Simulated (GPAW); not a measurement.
ZrNbN2: band structure with PBEsol

Crystal: ZrNbN2.

```
Nb Zr N
1.0
     1.61160    0.93046    5.17270
    -1.61160    0.93046    5.17270
     0.00000   -1.86092    5.17270
Nb Zr N
1 1 2
Direct
  0.00000 0.00000 0.00000
  0.50000 0.50000 0.50000
  0.25078 0.25078 0.25078
  0.74922 0.74922 0.74922
```

The cell comes from a database or a generator and needn't be the stable form of this composition.

* Program: GPAW 26.7.0
* Task: band structure
* Functional: PBEsol
* Potentials or basis: PAW data sets generated in the run's folder for this functional
* Cutoff: 800 eV
* Basis: pw
* k mesh: 6 × 6 × 6
* Occupations: fermi-dirac, width 0.05 eV
* Spin: no spin polarisation
* Maxiter: 150
* Band path: GLB1,BZGX,QFP1Z,LP
* Band points: 80

```yaml
Pressure: -14.4 GPa
Largest_force: 0.090 eV/Å
Band_gap_along_the_path: none (metal or under the smearing width)
```

Forces on the atoms (eV/Å):
```
Nb   0.000  0.000  0.000
Zr   0.000  0.000  0.000
N    0.000  0.000  0.090
N    0.000  0.000 -0.090
```

Stress tensor (GPa, compression positive):
```
-15.44   0.00   0.00
  0.00 -15.44   0.00
  0.00   0.00 -12.30
```

Levels at the corners of the path, in eV from the Fermi level:
| point | band 14 | band 15 | band 16 | band 17 | band 18 | band 19 | band 20 | band 21 | band 22 | band 23 |
| --- | --- | --- | --- | --- | --- | --- | --- | --- | --- | --- |
| Γ | -2.96 | -2.96 | -2.87 | -1.34 | -1.34 | -1.07 | 0.63 | 0.63 | 2.40 | 2.40 |
| L | -5.46 | -5.20 | -5.05 | -1.40 | -0.70 | 1.82 | 1.97 | 3.35 | 3.56 | 4.04 |
| B1 | -5.37 | -5.32 | -5.30 | -0.49 | -0.29 | 1.20 | 2.37 | 2.95 | 3.01 | 4.21 |
| B | -5.37 | -5.32 | -5.30 | -0.49 | -0.29 | 1.20 | 2.37 | 2.95 | 3.01 | 4.21 |
| Z | -5.31 | -4.96 | -4.96 | -0.34 | -0.34 | -0.34 | 0.42 | 0.86 | 0.86 | 3.51 |
| Γ | -2.96 | -2.96 | -2.87 | -1.34 | -1.34 | -1.07 | 0.63 | 0.63 | 2.40 | 2.40 |
| X | -5.44 | -5.31 | -5.25 | -0.54 | 0.45 | 0.61 | 2.47 | 2.56 | 3.20 | 3.96 |
| Q | -5.44 | -5.31 | -5.25 | -0.54 | 0.45 | 0.61 | 2.47 | 2.56 | 3.20 | 3.96 |
| F | -5.12 | -4.14 | -3.58 | -3.49 | 1.62 | 1.83 | 2.33 | 2.51 | 3.86 | 3.95 |
| P1 | -5.39 | -4.37 | -3.75 | -3.21 | 1.59 | 1.61 | 2.07 | 2.45 | 3.69 | 3.85 |
| Z | -5.31 | -4.96 | -4.96 | -0.34 | -0.34 | -0.34 | 0.42 | 0.86 | 0.86 | 3.51 |
| L | -5.46 | -5.20 | -5.05 | -1.40 | -0.70 | 1.82 | 1.97 | 3.35 | 3.56 | 4.04 |
| P | -5.39 | -4.37 | -3.75 | -3.21 | 1.59 | 1.61 | 2.07 | 2.45 | 3.69 | 3.85 |

It took 4.1 min on 1 thread of Arm Neoverse V2, with other jobs on the host, peak memory 0.55 GiB.

Caveat: the k mesh is coarse (spacing up to 0.38 Å⁻¹), so the values aren't converged; the program warned that so skewed a cell can give wrong results.
